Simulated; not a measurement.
# C3H11MoN3O: single points with varied inputs, part 2 of 2

Gaussian basis; the settings change from run to run.

### Step 7. wB97X-V/x2c-TZVPPall

Set apart from the defaults: atoms shaken by 0.08 Å.

File in.yaml:

```yaml
crystal:
  periodic: [false, false, false]
  atoms:
    - {symbol: C, position_ang: [1.192807, -0.962380, -2.799982]}
    - {symbol: N, position_ang: [0.955287, -0.608623, -1.275142]}
    - {symbol: Mo, position_ang: [0.420472, -0.120036, 0.281128]}
    - {symbol: N, position_ang: [2.070430, 0.740207, 1.042112]}
    - {symbol: N, position_ang: [-0.755084, 1.169890, 0.157584]}
    - {symbol: C, position_ang: [-1.680584, 2.073499, -0.410434]}
    - {symbol: O, position_ang: [-0.333166, -1.527413, 1.273770]}
    - {symbol: C, position_ang: [-0.944737, -1.530675, 2.341948]}
    - {symbol: H, position_ang: [2.173414, -0.683159, -3.185054]}
    - {symbol: H, position_ang: [0.441868, -0.272027, -3.240602]}
    - {symbol: H, position_ang: [1.005924, -1.993240, -2.944298]}
    - {symbol: H, position_ang: [3.109475, 0.525130, 0.787903]}
    - {symbol: H, position_ang: [2.000205, 1.587855, 1.546209]}
    - {symbol: H, position_ang: [-2.689757, 1.774676, -0.220539]}
    - {symbol: H, position_ang: [-1.647513, 1.786698, -1.656859]}
    - {symbol: H, position_ang: [-1.377942, 3.154741, -0.235470]}
    - {symbol: H, position_ang: [-0.625252, -1.328788, 3.252634]}
    - {symbol: H, position_ang: [-1.520236, -2.467229, 2.496147]}
    - {symbol: H, position_ang: [-1.915604, -0.769786, 2.103572]}
basis:
  gaussian: {orbitals: x2c-TZVPPall}
hamiltonian: {xc: {name: wB97X-V}}
output: {forces: true}
```

Command:

```sh
> dft run in.yaml --threads 4 --pin off --events-out ev --progress --plain --max-ram 66560MiB --backend cuda --devices 0, --max-vram 37GiB
```

What it wrote, cut to the lines that bear on the results:

```text
Functional definition: wB97X-V
  name "wB97X-V"
  cite "Mardirossian & Head-Gordon, Phys. Chem. Chem. Phys. 16, 9904 (2014) doi:10.1039/C3CP54374A"
  cite "Becke, J. Chem. Phys. 107, 8554 (1997) doi:10.1063/1.475007"
  cite "Vydrov & Van Voorhis, J. Chem. Phys. 133, 244103 (2010) doi:10.1063/1.3521275"
[...]
      + integral(e_c_pw_opposite_spin*poly(b97_u_opposite, cos0, cos1)) + vv10(b, c)
2409 factors; their error is unknown
539 factors; integrals over basis functions are off by at most 1.3e-5 eV
[...]
mean field -119970.47151634 eV, -4408.8335093193 hartree, gradient 7.0e-5 eV, S^2 0.000000; 0 other end points of the search recorded, 0 dependent functions left out
[...]
reference -119970.47151269 eV, -4408.8335091852 hartree; 50, 50 occupied and 400, 400 virtual orbitals, 2409 factors
Total energy: -119970.47151269 eV, -4408.8335091852 hartree
Relativity: scalar
[...]
Atom 9 at     0.441868    -0.272027    -3.240602 Å, force     0.403028    -0.895008    -0.440737 eV/Å
Atom 10 at     1.005924    -1.993240    -2.944298 Å, force    -0.393125    -1.022057    -0.147528 eV/Å
Atom 11 at     3.109475     0.525130     0.787903 Å, force    -2.941082     0.563352     0.568777 eV/Å
Atom 12 at     2.000205     1.587855     1.546209 Å, force     0.047753     0.857922     0.509120 eV/Å
Atom 13 at    -2.689757     1.774676    -0.220539 Å, force    -0.768041     0.383486     0.870209 eV/Å
Atom 14 at    -1.647513     1.786698    -1.656859 Å, force     0.004409     1.458397     2.984657 eV/Å
Atom 15 at    -1.377942     3.154741    -0.235470 Å, force    -0.745049    -1.295230    -0.201212 eV/Å
Atom 16 at    -0.625252    -1.328788     3.252634 Å, force     2.855407     1.615483     4.115095 eV/Å
Atom 17 at    -1.520236    -2.467229     2.496147 Å, force     0.208340    -0.280821    -0.011207 eV/Å
Atom 18 at    -1.915604    -0.769786     2.103572 Å, force     1.669453    -1.263157     1.592290 eV/Å
Dipole moment:     0.169467     0.211709    -0.322991 e Å
```

Wall time 15 s (1 × H100 (card shared with other runs) with 4 threads of AMD EPYC 7R13, shared host); peak host memory 1.2 GiB.

Largest force 11.450 eV/Å, dipole 2.03 D.

### Step 8. wB97X-V/cc-pVTZ-DK

This run has atoms shaken by 0.08 Å.

File in.yaml:

```yaml
crystal:
  periodic: [false, false, false]
  atoms:
    - {symbol: C, position_ang: [0.991468, -1.021427, -2.591515]}
    - {symbol: N, position_ang: [1.090779, -0.647514, -1.367262]}
    - {symbol: Mo, position_ang: [0.412757, -0.094036, 0.254860]}
    - {symbol: N, position_ang: [1.973142, 0.869836, 1.214949]}
    - {symbol: N, position_ang: [-0.692737, 0.985168, -0.029987]}
    - {symbol: C, position_ang: [-1.641312, 1.903386, -0.545355]}
    - {symbol: O, position_ang: [-0.185172, -1.608428, 1.346943]}
    - {symbol: C, position_ang: [-0.993114, -1.604802, 2.305308]}
    - {symbol: H, position_ang: [2.195594, -0.844097, -2.947472]}
    - {symbol: H, position_ang: [0.341375, -0.391896, -3.311311]}
    - {symbol: H, position_ang: [0.952931, -1.957177, -2.881382]}
    - {symbol: H, position_ang: [3.028805, 0.699010, 0.887127]}
    - {symbol: H, position_ang: [2.102902, 1.624087, 1.633292]}
    - {symbol: H, position_ang: [-2.626024, 1.531953, -0.138041]}
    - {symbol: H, position_ang: [-1.721100, 1.809423, -1.569725]}
    - {symbol: H, position_ang: [-1.548271, 2.987251, -0.116200]}
    - {symbol: H, position_ang: [-0.596202, -1.507993, 3.331438]}
    - {symbol: H, position_ang: [-1.469493, -2.514352, 2.407147]}
    - {symbol: H, position_ang: [-1.921920, -0.782717, 2.211941]}
basis:
  gaussian: {orbitals: cc-pVTZ-DK}
hamiltonian: {xc: {name: wB97X-V}}
```

Same command.

What it wrote, cut to the lines that bear on the results:

```text
Functional definition: wB97X-V
  name "wB97X-V"
  cite "Mardirossian & Head-Gordon, Phys. Chem. Chem. Phys. 16, 9904 (2014) doi:10.1039/C3CP54374A"
  cite "Becke, J. Chem. Phys. 107, 8554 (1997) doi:10.1063/1.475007"
  cite "Vydrov & Van Voorhis, J. Chem. Phys. 133, 244103 (2010) doi:10.1063/1.3521275"
[...]
      + integral(e_c_pw_opposite_spin*poly(b97_u_opposite, cos0, cos1)) + vv10(b, c)
2518 factors; their error is unknown
552 factors; integrals over basis functions are off by at most 9.9e-6 eV
[...]
mean field -119966.20249947 eV, -4408.6766258427 hartree, gradient 8.1e-5 eV, S^2 0.000000; 0 other end points of the search recorded, 0 dependent functions left out
reference -119966.20249565 eV, -4408.6766257027 hartree; 50, 50 occupied and 391, 391 virtual orbitals, 2518 factors
Total energy: -119966.20249565 eV, -4408.6766257027 hartree
Relativity: scalar
```

Wall time 11 s (1 × H100 (card shared with other runs) with 4 threads of AMD EPYC 7R13, shared host); peak host memory 1.1 GiB.

### Step 9. B97/def2-SVPD

This run has atoms shaken by 0.08 Å, a grid of angular degree 47, high accuracy.

File in.yaml:

```yaml
crystal:
  periodic: [false, false, false]
  atoms:
    - {symbol: C, position_ang: [1.051515, -0.965593, -2.605981]}
    - {symbol: N, position_ang: [1.128644, -0.754888, -1.200653]}
    - {symbol: Mo, position_ang: [0.435785, 0.047374, 0.260805]}
    - {symbol: N, position_ang: [2.078448, 0.816085, 0.915921]}
    - {symbol: N, position_ang: [-0.811879, 0.998858, 0.118231]}
    - {symbol: C, position_ang: [-1.733193, 1.953276, -0.434346]}
    - {symbol: O, position_ang: [-0.158232, -1.535912, 1.340604]}
    - {symbol: C, position_ang: [-1.035901, -1.556958, 2.332286]}
    - {symbol: H, position_ang: [2.138802, -0.851473, -2.900017]}
    - {symbol: H, position_ang: [0.421261, -0.356150, -3.291412]}
    - {symbol: H, position_ang: [0.886611, -2.085747, -2.800033]}
    - {symbol: H, position_ang: [3.021300, 0.426057, 0.880966]}
    - {symbol: H, position_ang: [2.165121, 1.562026, 1.537361]}
    - {symbol: H, position_ang: [-2.725169, 1.744643, -0.223581]}
    - {symbol: H, position_ang: [-1.647456, 1.830670, -1.640721]}
    - {symbol: H, position_ang: [-1.494117, 2.944895, -0.236512]}
    - {symbol: H, position_ang: [-0.707863, -1.493984, 3.279089]}
    - {symbol: H, position_ang: [-1.649436, -2.516073, 2.315353]}
    - {symbol: H, position_ang: [-1.715380, -0.866474, 2.277747]}
basis:
  gaussian: {orbitals: def2-SVPD, final_grid: {core_spheres: 20, valence_spheres: 16, degree: 47}}
hamiltonian: {xc: {name: B97}}
accuracy: high
```

Command:

```sh
> dft run in.yaml --threads 4 --pin off --events-out ev --progress --plain --max-ram 66560MiB --backend cpu
```

What it wrote, cut to the lines that bear on the results:

```text
Functional definition: B97
  name "B97"
  cite "Becke, J. Chem. Phys. 107, 8554 (1997) doi:10.1063/1.475007"
[...]
      + integral(e_c_pw_opposite_spin*poly(b97_u_opposite, cos0, cos1, cos2))
5535 factors; integrals over basis functions are off by at most 1.1e-8 eV
[...]
mean field -11652.65294520 eV, -428.2270972842 hartree, gradient 2.7e-8 eV, S^2 0.000000; 0 other end points of the search recorded, 0 dependent functions left out
reference -11652.65294944 eV, -428.2270974401 hartree; 36, 36 occupied and 229, 229 virtual orbitals, 5535 factors
Total energy: -11652.65294944 eV, -428.2270974401 hartree
```

Wall time 28 s (4 threads of AMD EPYC 7R13, shared host); peak memory 2.7 GiB.

### Step 10. wB97X/x2c-TZVPPall

This run has charge +1, multiplicity 2, atoms shaken by 0.03 Å, high accuracy.

File in.yaml:

```yaml
crystal:
  periodic: [false, false, false]
  atoms:
    - {symbol: C, position_ang: [1.134953, -0.936208, -2.640573]}
    - {symbol: N, position_ang: [1.030390, -0.748549, -1.253828]}
    - {symbol: Mo, position_ang: [0.566078, -0.132525, 0.306236]}
    - {symbol: N, position_ang: [2.089813, 0.769437, 1.124010]}
    - {symbol: N, position_ang: [-0.743123, 1.045711, 0.059446]}
    - {symbol: C, position_ang: [-1.670437, 1.919124, -0.529380]}
    - {symbol: O, position_ang: [-0.141986, -1.594280, 1.286889]}
    - {symbol: C, position_ang: [-1.107040, -1.580016, 2.404797]}
    - {symbol: H, position_ang: [2.149187, -0.753709, -3.005430]}
    - {symbol: H, position_ang: [0.438309, -0.322667, -3.212058]}
    - {symbol: H, position_ang: [0.905538, -1.967007, -2.916346]}
    - {symbol: H, position_ang: [3.069378, 0.657134, 0.832519]}
    - {symbol: H, position_ang: [2.003755, 1.671407, 1.547669]}
    - {symbol: H, position_ang: [-2.690035, 1.744293, -0.144139]}
    - {symbol: H, position_ang: [-1.623782, 1.822960, -1.562612]}
    - {symbol: H, position_ang: [-1.419890, 2.968643, -0.256707]}
    - {symbol: H, position_ang: [-0.556125, -1.340574, 3.323793]}
    - {symbol: H, position_ang: [-1.552699, -2.558402, 2.350520]}
    - {symbol: H, position_ang: [-1.843999, -0.796546, 2.187917]}
basis:
  gaussian: {orbitals: x2c-TZVPPall}
total_charge: 1
magnetization: {spin_polarized: true, initial_magnetization: 1}
hamiltonian: {xc: {name: wB97X}}
accuracy: high
output: {forces: true}
```

Command:

```sh
> dft run in.yaml --threads 4 --pin off --events-out ev --progress --plain --max-ram 66560MiB --backend cuda --devices 0, --max-vram 37GiB
```

What it wrote, cut to the lines that bear on the results:

```text
Functional definition: wB97X
  name "wB97X"
  cite "Chai & Head-Gordon, J. Chem. Phys. 128, 084106 (2008) doi:10.1063/1.2834918"
  cite "Becke, J. Chem. Phys. 107, 8554 (1997) doi:10.1063/1.475007"
[...]
  # The coefficients of nought are those of the uniform gas.
[...]
      + exact_x_lr(omega)
[...]
      + integral(e_c_pw_opposite_spin*poly(b97_u_opposite, 1, cos1, cos2, cos3, cos4))
8147 factors; integrals over basis functions are off by at most 1.5e-7 eV
834 factors; integrals over basis functions are off by at most 5.8e-9 eV
[...]
mean field -119975.30235834 eV, -4409.0110394881 hartree, gradient 7.5e-8 eV, S^2 0.866420; 6 other end points of the search recorded, 0 dependent functions left out
[...]
reference -119975.30235221 eV, -4409.0110392631 hartree; 50, 49 occupied and 400, 401 virtual orbitals, 8147 factors
Total energy: -119975.30235221 eV, -4409.0110392631 hartree
[...]
Atom 9 at     0.438309    -0.322667    -3.212058 Å, force    -0.215918     0.273344     0.341679 eV/Å
Atom 10 at     0.905538    -1.967007    -2.916346 Å, force    -0.164465    -0.170901     0.111005 eV/Å
Atom 11 at     3.069378     0.657134     0.832519 Å, force    -0.745131    -0.143788     0.193871 eV/Å
Atom 12 at     2.003755     1.671407     1.547669 Å, force    -0.185589     0.413881     0.384466 eV/Å
Atom 13 at    -2.690035     1.744293    -0.144139 Å, force     0.348065    -0.121794    -0.325230 eV/Å
Atom 14 at    -1.623782     1.822960    -1.562612 Å, force     0.074047    -0.206862    -2.090787 eV/Å
Atom 15 at    -1.419890     2.968643    -0.256707 Å, force     0.006592    -0.488154    -0.300959 eV/Å
Atom 16 at    -0.556125    -1.340574     3.323793 Å, force    -0.336382    -0.406962    -0.166971 eV/Å
Atom 17 at    -1.552699    -2.558402     2.350520 Å, force    -0.223344    -0.258473     0.541942 eV/Å
Atom 18 at    -1.843999    -0.796546     2.187917 Å, force     0.007475    -0.276524     0.218889 eV/Å
Dipole moment:    -0.143811     0.539754    -0.477756 e Å
```

Run time: 55 s. Hardware: 1 × H100 (card shared with other runs) with 4 threads of AMD EPYC 7R13, shared host; peak host memory 2.8 GiB.

Largest force 3.414 eV/Å, ⟨S²⟩ 0.866. The spin excess of 0.12 shows a contaminated determinant.

### Step 11. The runs in one table

```
               level  charge  multiplicity  geometry  functions  energy (eV)   time
wB97M-V/ANO-RCC-VTZP       0             1   relaxed        432  -119968.518   23 s
  wB97M-V/def2-TZVPP       0             1   relaxed        427   -11662.911   20 s
     PBEsol/def2-SVP       0             1    shaken        184   -11598.896  3.1 s
  r2SCAN0/cc-pVTZ-DK       0             1   relaxed        441  -119971.823  9.5 s
r2SCANh/x2c-TZVPPall       0             1    scaled        450  -119977.043   10 s
wB97X-V/x2c-TZVPPall       0             1    shaken        450  -119970.472   15 s
  wB97X-V/cc-pVTZ-DK       0             1    shaken        441  -119966.202   11 s
       B97/def2-SVPD       0             1    shaken        265   -11652.653   28 s
  wB97X/x2c-TZVPPall       1             2    shaken        450  -119975.302   55 s
```

### Step 12. What came out

What follows sums up all 2 parts.

| quantity | value |
| --- | --- |
| runs | 9 |
| quickest | PBEsol/def2-SVP, 3.1 s |
| slowest | wB97X/x2c-TZVPPall, 55 s |
| spread of total energies, same state and geometry | 108308.9 eV |
| dipole, same state and geometry | 1.91 to 1.95 D |

**Reading.** Run time spans a factor of 18, from PBEsol/def2-SVP to wB97X/x2c-TZVPPall. The jobs differ in tasks and options as well as level. The totals spread over 108309 eV; they can't be compared across methods or bases. Some of these runs are scalar-relativistic and others not, which shifts the totals of all-electron atoms past neon by several eV an atom and more; core potentials, where a basis has them, take the core out of the total altogether. At the PBE0-D4/def2-TZVP geometry and in the same state, the sound runs without point charges leave forces up to 0.72 eV/Å (wB97M-V/ANO-RCC-VTZP), against 18.9 eV/Å where the atoms were moved. At that geometry and state the dipole changes by 2 % between the lowest and highest value.
